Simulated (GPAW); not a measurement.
Input of a GPAW 26.7.0 run:

run.py

```python
from ase import Atoms
from ase.dft.bandgap import bandgap
from ase.io import write
from ase.units import GPa
from gpaw import GPAW, PW, setup_paths

setup_paths.insert(0, '.')

atoms = Atoms(['Ir', 'Co'],
              cell=[[2.6746398389, 0.0, 0.0],
                    [-1.3373199195, 2.3163060465, 0.0],
                    [0.0, 0.0, 4.102521]],
              scaled_positions=[[0.6666666667, 0.3333333333, 0.5],
                                [0.0, 0.0, 0.0]],
              pbc=True)
atoms.set_initial_magnetic_moments([0.6, 2.0])

calc = GPAW(mode=PW(600),
            xc='PBEsol',
            kpts={'size': (8, 8, 5), 'gamma': True},
            occupations={'name': 'fermi-dirac', 'width': 0.05},
            setups={'Co': ':d,8.0'},
            nbands=24,
            convergence={'density': 1e-05, 'energy': 1e-05},
            maxiter=150,
            txt='gpaw.txt')
atoms.calc = calc
energy = atoms.get_potential_energy()
forces = atoms.get_forces()
stress = atoms.get_stress()
calc.write('gs.gpw')
write('result.traj', atoms)
print(f'Energy: {energy:.6f} eV')
print('Forces (eV/A):')
print(forces.round(4))
print('Stress (GPa):', (stress / GPa).round(3))
print('Moments:', calc.get_magnetic_moments().round(3))
print('Fermi level:', round(calc.get_fermi_level(), 4), 'eV')
print(f'Gap: {bandgap(calc)[0]:.4f} eV, direct: {bandgap(calc, direct=True)[0]:.4f} eV')

path = atoms.cell.bandpath('GMKGALHA,LM,KH', npoints=80, eps=1e-4)
bs_calc = calc.fixed_density(kpts=path, symmetry='off', nbands=34,
                             convergence={'bands': 'CBM+6.0', 'eigenstates': 1e-6}, txt='bands.txt')
bs = bs_calc.band_structure()
bs.write('bs.json')
print(f'Gap on the path: {bandgap(bs_calc)[0]:.4f} eV')
```

Potentials or basis: PAW data sets generated in the run's folder for this functional, pw.

Launch:

```console
$ gpaw-setup -f PBEsol Co Ir
$ OMP_NUM_THREADS=1 python run.py
```

Task: What does it give for the pressure?

Result: 9.2 GPa.

Task: What does it give for the net moment?

Result: 2.66 μB per cell.

Task: What does it give for the band gap along the path?

Result: None (metal or under the smearing width).

Stress tensor (GPa, compression positive):
```
 7.00  0.00  0.00
 0.00  7.00  0.00
 0.00  0.00 13.61
```

Caveat: spin-orbit coupling is left out, which moves the levels of the heavy elements; the U is typed as a test and isn't derived for this compound. The state reached can hang on the start; a lower one may exist.

Run time: the PBEsol+U band structure behind this (2 atoms in its input) took 90 s (wall time) on one thread of Arm Neoverse V2. The host was shared with other jobs, which can slow a run.
